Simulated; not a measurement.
# Sn: a line through a two-coordinate scan

One line of a two-coordinate grid on Sn (I4/mmm, No. 139; 4 atoms in the cell): slide along a1 is varied, at slide along a2 = 0.167.

Method: DFT PBE, scalar-relativistic, plane waves, PAW.

3 further runs of the same task are left out: 1 for a known fault of the program, 2 set aside as unsound or not needed.

## Step 1: The structure to begin with

Symmetry: I4/mmm, No. 139, tetragonal system. The conventional cell has a = 3.481 Å, b = 3.481 Å, c = 4.619 Å, α = 90.00°, β = 90.00°, γ = 90.00°. Sn (site symmetry 4/mmm) has 12 Sn at 3.38 to 3.48 Å as nearest neighbours.

As a file:

```
Sn
1.0
    -1.74054    1.74054    2.30932
     1.74054   -1.74054    2.30932
     1.74054    1.74054   -2.30932
Sn
1
Direct
  0.00000 0.00000 0.00000
```

It is the result of an earlier relaxation at this level (volume 27.98 Å³/atom; gap on the mesh: none (metal)).

## Step 2: Plan of the line

Gamma surface: rigid slide across a plane, one fault a cell; the plane is (0 1 1) of the conventional cell.

- slide along a1: 6 values from 0.000 to 0.833, periodic
- slide along a2: 6 values from 0.000 to 0.833, periodic

Nothing else is relaxed (rigid halves, spacing across the cut fixed). Energies count from the perfect crystal. Points are written as (first, second).

The two vectors of the plane (Å): (-1.741, 1.741, -2.309); (-1.741, -1.741, 2.309).

## Step 3: The run at (0/6, 1/6) of the map's two axes

File input.yaml:

```yaml
crystal:
  lattice:
    - [-1.7405406939, 1.7405406939, -2.3093247896]
    - [-1.7405406939, -1.7405406939, 2.3093247896]
    - [-0.2900901156, 10.1531540478, 5.003537044]
  atoms:
    - { symbol: Sn, position: [0.0, -0.1458333333, 0.875] }
    - { symbol: Sn, position: [0.25, 0.7291666667, 0.125] }
    - { symbol: Sn, position: [0.5, 0.4375, 0.375] }
    - { symbol: Sn, position: [0.75, 0.1458333333, 0.625] }
basis:
  ecutwfc: 420
kpoints:
  mp_grid: { grid: [15, 15, 4] }
hamiltonian:
  xc: pbe
scf:
  occupations: { method: gaussian, width: 0.15 }
output:
  forces: true
  stress: true
  eigenvalues: true
```

Started as:

```bash
$ dft run input.yaml --threads 2 --pin off --max-ram 4096MiB --backend cpu --events-out ev --progress --plain --runs-dir out
```

What it wrote, shortened:

```text
Warning: RAYON_NUM_THREADS=2 ignored (pool sized by the plan → 2); use --threads N
[...]
Pseudopotentials: kind: paw
Pseudopotential: Sn, paw, valence charge 14, recommended cutoff 420 eV (normal), Sn.paw
Functional definition: PBE
[...]
Crystal: 4 atoms, lattice volume = 111.937 Å³
Basis set: ecut = 420 eV, 2187 PW (Γ), exchange–correlation on 48×48×160 points (8 copies of the dense FFT grid, shifted against one another)
Bands: 34, of which v1, the nominal top of the filled ones, is band 28 counted from 1 (27 counted from 0)
Symmetry: 2 space group operations
Space group: P-1 (ITA 2), of the structure as read, at distance tolerance 4.8e-5 Å
k-points: 451 of 900
[...]
SCF iter   1: F=—  HF=-24096.606758 eV  |F-HF|=—  |Δ(HF+E_count)|=         —  Δρ=8.01e-4  dr2=1.01e-3  ethr=1.77e-3  ⟨swp⟩=7.2  Hψ=65065  notcnv=0
[...]
SCF iter   6: F=-24096.603795 eV  HF=-24096.603795 eV  |F-HF|=9.24e-9  |Δ(HF+E_count)|=   4.31e-9  Δρ=4.78e-6  dr2=2.71e-8  ethr=1.79e-10  ⟨swp⟩=8.1  Hψ=74498  notcnv=0
[...]
SCF converged after 6 iterations
Free energy (F): -24096.603795 eV
[...]
E sigma→0 (E₀):  -24096.591011 eV
Entropy (-TS):   -0.025568 eV (-6.392 meV/atom)
Fermi energy:    10.510369 eV
[...]
--- Forces (eV/Å), atoms counted from 1 ---
  atom   1  Sn    -0.00724143    -0.08548569     0.00067289
  atom   2  Sn     0.00724143     0.08548569    -0.00067289
  atom   3  Sn    -0.00547259     0.00581761     0.00088246
  atom   4  Sn     0.00547259    -0.00581761    -0.00088246
[...]
--- Stress (GPa, compression-positive) ---
       -0.300441      -0.065398       0.112431
       -0.065398       0.489642      -0.014467
        0.112431      -0.014467       0.108023
  P = ⅓ Tr σ = 0.0991 GPa (0.991 kbar)
--- Band table (eV; the first three rows and the last of 451) ---
[...]
```

It took 69 s on 2 threads of Arm Neoverse N1, shared host; peak memory 1.2 GiB.

Energy on the map's scale: 24 mJ/m².

## Step 4: Grid point (2/6, 1/6) of the map's two axes

File input.yaml:

```yaml
crystal:
  lattice:
    - [-1.7405406939, 1.7405406939, -2.3093247896]
    - [-1.7405406939, -1.7405406939, 2.3093247896]
    - [-0.870270347, 10.733334279, 4.2337621142]
  atoms:
    - { symbol: Sn, position: [-0.2916666667, -0.1458333333, 0.875] }
    - { symbol: Sn, position: [0.2083333333, 0.7291666667, 0.125] }
    - { symbol: Sn, position: [0.375, 0.4375, 0.375] }
    - { symbol: Sn, position: [0.5416666667, 0.1458333333, 0.625] }
basis:
  ecutwfc: 420
kpoints:
  mp_grid: { grid: [15, 15, 4] }
hamiltonian:
  xc: pbe
scf:
  occupations: { method: gaussian, width: 0.15 }
output:
  forces: true
  stress: true
  eigenvalues: true
```

Started as:

```bash
$ dft run input.yaml --threads 2 --pin off --max-ram 4096MiB --backend cpu --events-out ev --progress --plain --runs-dir out
```

What it wrote, shortened:

```text
Warning: RAYON_NUM_THREADS=2 ignored (pool sized by the plan → 2); use --threads N
[...]
[... 3 set-up lines as earlier in the session ...]
[...]
Crystal: 4 atoms, lattice volume = 111.937 Å³
Basis set: ecut = 420 eV, 2183 PW (Γ), exchange–correlation on 48×48×160 points (8 copies of the dense FFT grid, shifted against one another)
Bands: 34, of which v1, the nominal top of the filled ones, is band 28 counted from 1 (27 counted from 0)
[... 2 set-up lines as earlier in the session ...]
k-points: 451 of 900
[...]
SCF iter   1: F=—  HF=-24096.524386 eV  |F-HF|=—  |Δ(HF+E_count)|=         —  Δρ=8.83e-4  dr2=1.51e-3  ethr=1.77e-3  ⟨swp⟩=7.2  Hψ=65528  notcnv=0
[...]
SCF iter   6: F=-24096.521238 eV  HF=-24096.521238 eV  |F-HF|=5.84e-8  |Δ(HF+E_count)|=   1.20e-7  Δρ=9.62e-6  dr2=7.49e-8  ethr=1.79e-10  ⟨swp⟩=8.1  Hψ=72858  notcnv=0
[...]
SCF converged after 6 iterations
Free energy (F): -24096.521238 eV
[...]
E sigma→0 (E₀):  -24096.508440 eV
Entropy (-TS):   -0.025597 eV (-6.399 meV/atom)
Fermi energy:    10.480389 eV
[...]
--- Forces (eV/Å), atoms counted from 1 ---
  atom   1  Sn    -0.17108524    -0.40281569    -0.38096125
  atom   2  Sn     0.17108524     0.40281569     0.38096125
  atom   3  Sn     0.02843380    -0.00097316     0.00342644
  atom   4  Sn    -0.02843380     0.00097316    -0.00342644
[...]
--- Stress (GPa, compression-positive) ---
       -0.229094       0.450703       0.624094
        0.450704       0.847257       1.221350
        0.624094       1.221350       0.811194
  P = ⅓ Tr σ = 0.4765 GPa (4.765 kbar)
--- Band table (eV; the first three rows and the last of 451) ---
[...]
```

It took 70 s on 2 threads of Arm Neoverse N1, shared host; peak memory 1.2 GiB.

Energy on the map's scale: 155 mJ/m².

## Step 5: Point (3/6, 1/6) of the map's two axes

File input.yaml:

```yaml
crystal:
  lattice:
    - [-1.7405406939, 1.7405406939, -2.3093247896]
    - [-1.7405406939, -1.7405406939, 2.3093247896]
    - [-1.1603604626, 11.0234243947, 3.8488746492]
  atoms:
    - { symbol: Sn, position: [-0.4375, -0.1458333333, 0.875] }
    - { symbol: Sn, position: [0.1875, 0.7291666667, 0.125] }
    - { symbol: Sn, position: [0.3125, 0.4375, 0.375] }
    - { symbol: Sn, position: [0.4375, 0.1458333333, 0.625] }
basis:
  ecutwfc: 420
kpoints:
  mp_grid: { grid: [15, 15, 4] }
hamiltonian:
  xc: pbe
scf:
  occupations: { method: gaussian, width: 0.15 }
output:
  forces: true
  stress: true
  eigenvalues: true
```

Started as:

```bash
$ dft run input.yaml --threads 2 --pin off --max-ram 4096MiB --backend cpu --events-out ev --progress --plain --runs-dir out
```

What it wrote, shortened:

```text
Warning: RAYON_NUM_THREADS=2 ignored (pool sized by the plan → 2); use --threads N
[...]
[... 3 set-up lines as earlier in the session ...]
[...]
Crystal: 4 atoms, lattice volume = 111.937 Å³
Basis set: ecut = 420 eV, 2185 PW (Γ), exchange–correlation on 48×48×160 points (8 copies of the dense FFT grid, shifted against one another)
Bands: 34, of which v1, the nominal top of the filled ones, is band 28 counted from 1 (27 counted from 0)
[... 2 set-up lines as earlier in the session ...]
k-points: 451 of 900
[...]
SCF iter   1: F=—  HF=-24096.458795 eV  |F-HF|=—  |Δ(HF+E_count)|=         —  Δρ=9.17e-4  dr2=1.87e-3  ethr=1.77e-3  ⟨swp⟩=7.2  Hψ=65677  notcnv=0
[...]
SCF iter   6: F=-24096.455822 eV  HF=-24096.455822 eV  |F-HF|=7.63e-8  |Δ(HF+E_count)|=   1.33e-7  Δρ=1.05e-5  dr2=9.03e-8  ethr=1.79e-10  ⟨swp⟩=8.2  Hψ=74243  notcnv=0
[...]
SCF converged after 6 iterations
Free energy (F): -24096.455822 eV
[...]
E sigma→0 (E₀):  -24096.442331 eV
Entropy (-TS):   -0.026982 eV (-6.745 meV/atom)
Fermi energy:    10.459267 eV
[...]
--- Forces (eV/Å), atoms counted from 1 ---
  atom   1  Sn    -0.17359147    -0.73958047    -0.50105224
  atom   2  Sn     0.17359147     0.73958047     0.50105224
  atom   3  Sn     0.03251871     0.00788468    -0.00580318
  atom   4  Sn    -0.03251871    -0.00788468     0.00580318
[...]
--- Stress (GPa, compression-positive) ---
       -0.739871       0.658387       0.452706
        0.658387       2.320614       1.814828
        0.452706       1.814828       0.702063
  P = ⅓ Tr σ = 0.7609 GPa (7.609 kbar)
--- Band table (eV; the first three rows and the last of 451) ---
[...]
```

It took 68 s on 2 threads of Arm Neoverse N1, shared host; peak memory 1.2 GiB.

Energy on the map's scale: 259 mJ/m².

## Step 6: Grid point (4/6, 1/6) of the map's two axes

File input.yaml:

```yaml
crystal:
  lattice:
    - [-1.7405406939, 1.7405406939, -2.3093247896]
    - [-1.7405406939, -1.7405406939, 2.3093247896]
    - [-1.4504505782, 11.3135145104, 3.4639871843]
  atoms:
    - { symbol: Sn, position: [-0.5833333333, -0.1458333333, 0.875] }
    - { symbol: Sn, position: [0.1666666667, 0.7291666667, 0.125] }
    - { symbol: Sn, position: [0.25, 0.4375, 0.375] }
    - { symbol: Sn, position: [0.3333333333, 0.1458333333, 0.625] }
basis:
  ecutwfc: 420
kpoints:
  mp_grid: { grid: [15, 15, 4] }
hamiltonian:
  xc: pbe
scf:
  occupations: { method: gaussian, width: 0.15 }
output:
  forces: true
  stress: true
  eigenvalues: true
```

Started as:

```bash
$ dft run input.yaml --threads 2 --pin off --max-ram 4096MiB --backend cpu --events-out ev --progress --plain --runs-dir out
```

What it wrote, shortened:

```text
Warning: RAYON_NUM_THREADS=2 ignored (pool sized by the plan → 2); use --threads N
[...]
[... 3 set-up lines as earlier in the session ...]
[...]
Crystal: 4 atoms, lattice volume = 111.937 Å³
Basis set: ecut = 420 eV, 2179 PW (Γ), exchange–correlation on 48×48×160 points (8 copies of the dense FFT grid, shifted against one another)
Bands: 34, of which v1, the nominal top of the filled ones, is band 28 counted from 1 (27 counted from 0)
[... 2 set-up lines as earlier in the session ...]
k-points: 451 of 900
[...]
SCF iter   1: F=—  HF=-24096.475687 eV  |F-HF|=—  |Δ(HF+E_count)|=         —  Δρ=8.90e-4  dr2=1.07e-3  ethr=1.77e-3  ⟨swp⟩=7.2  Hψ=65665  notcnv=0
[...]
SCF iter   6: F=-24096.472685 eV  HF=-24096.472685 eV  |F-HF|=8.09e-9  |Δ(HF+E_count)|=   3.39e-7  Δρ=4.87e-6  dr2=3.65e-8  ethr=1.79e-10  ⟨swp⟩=6.7  Hψ=74174  notcnv=0
[...]
SCF converged after 6 iterations
Free energy (F): -24096.472685 eV
[...]
E sigma→0 (E₀):  -24096.459668 eV
Entropy (-TS):   -0.026035 eV (-6.509 meV/atom)
Fermi energy:    10.466247 eV
[...]
--- Forces (eV/Å), atoms counted from 1 ---
  atom   1  Sn    -0.08036853    -0.73365637    -0.34686484
  atom   2  Sn     0.08036853     0.73365637     0.34686484
  atom   3  Sn     0.01966869     0.01495980    -0.01111926
  atom   4  Sn    -0.01966869    -0.01495980     0.01111926
[...]
--- Stress (GPa, compression-positive) ---
       -0.952808       0.475401       0.084204
        0.475401       2.619310       1.448364
        0.084204       1.448364       0.352856
  P = ⅓ Tr σ = 0.6731 GPa (6.731 kbar)
--- Band table (eV; the first three rows and the last of 451) ---
[...]
```

Wall time 68 s (2 threads of Arm Neoverse N1, shared host); peak memory 1.2 GiB.

That is 233 mJ/m² from the zero.

## Step 7: Changed: xc pbesol, occupations.method fermi_dirac, occupations.width 0.01, ecutwfc left out

Changes to input.yaml since step 6:

```diff
@@ -10,4 +10,2 @@
     - { symbol: Sn, position: [0.3333333333, 0.1458333333, 0.625] }
-basis:
-  ecutwfc: 420
 kpoints:
@@ -15,8 +13,8 @@
 hamiltonian:
-  xc: pbe
+  xc: pbesol
 scf:
-  occupations: { method: gaussian, width: 0.15 }
+  occupations: { method: fermi_dirac, width: 0.01 }
 output:
   forces: true
+  eigenvalues: true
   stress: true
-  eigenvalues: true
```

Started as:

```bash
$ dft run input.yaml --threads 2 --pin off --max-ram 4096MiB --backend cpu --events-out ev --progress --plain --runs-dir out
```

What it wrote, shortened:

```text
Warning: RAYON_NUM_THREADS=2 ignored (pool sized by the plan → 2); use --threads N
[...]
[... 2 set-up lines as earlier in the session ...]
Functional definition: PBEsol
[...]
Crystal: 4 atoms, lattice volume = 111.937 Å³
Basis set: ecut = 420 eV, 2179 PW (Γ), exchange–correlation on 48×48×160 points (8 copies of the dense FFT grid, shifted against one another)
Bands: 34, of which v1, the nominal top of the filled ones, is band 28 counted from 1 (27 counted from 0)
[... 2 set-up lines as earlier in the session ...]
k-points: 451 of 900
[...]
SCF iter   1: F=—  HF=-23798.847300 eV  |F-HF|=—  |Δ(HF+E_count)|=         —  Δρ=2.50e-3  dr2=4.12e-3  ethr=1.77e-3  ⟨swp⟩=7.9  Hψ=68706  notcnv=0
[...]
SCF iter   8: F=-23798.842185 eV  HF=-23798.842185 eV  |F-HF|=5.48e-9  |Δ(HF+E_count)|=   8.53e-8  Δρ=2.16e-6  dr2=4.96e-9  ethr=1.79e-10  ⟨swp⟩=8.3  Hψ=59590  notcnv=0
[...]
SCF converged after 8 iterations
Free energy (F): -23798.842185 eV
[...]
E sigma→0 (E₀):  -23798.841807 eV
Entropy (-TS):   -0.000758 eV (-0.189 meV/atom)
Fermi energy:    10.298725 eV
[...]
--- Forces (eV/Å), atoms counted from 1 ---
  atom   1  Sn    -0.07562467    -0.69867325    -0.33874162
  atom   2  Sn     0.07562467     0.69867325     0.33874162
  atom   3  Sn     0.02273102     0.01580701    -0.00829664
  atom   4  Sn    -0.02273102    -0.01580701     0.00829664
[...]
--- Stress (GPa, compression-positive) ---
       -3.779870       0.468500       0.018735
        0.468500      -0.133758       1.461034
        0.018735       1.461034      -2.223521
  P = ⅓ Tr σ = -2.0457 GPa (-20.457 kbar)
--- Band table (eV; the first three rows and the last of 451) ---
[...]
```

Run time: 82 s. Hardware: 2 threads of Arm Neoverse N1, shared host; peak memory 1.2 GiB.

| run | ending | energy change | pressure (GPa) | gap (eV) | force (eV/Å) | cycles | time |
| --- | --- | --- | --- | --- | --- | --- | --- |
| step 6 | converged | - | 0.7 | 0.00 | 0.82 | 6 | 68 s |
| variant | converged | not comparable | -2.0 | 0.00 | 0.78 | 8 | 82 s |

After a change of functional the difference of the totals has no physical meaning; the pressure goes from 0.7 to -2.0 GPa and the largest force goes from 0.82 to 0.78 eV/Å. The smearing changed too.

[end of part 1 of 2]
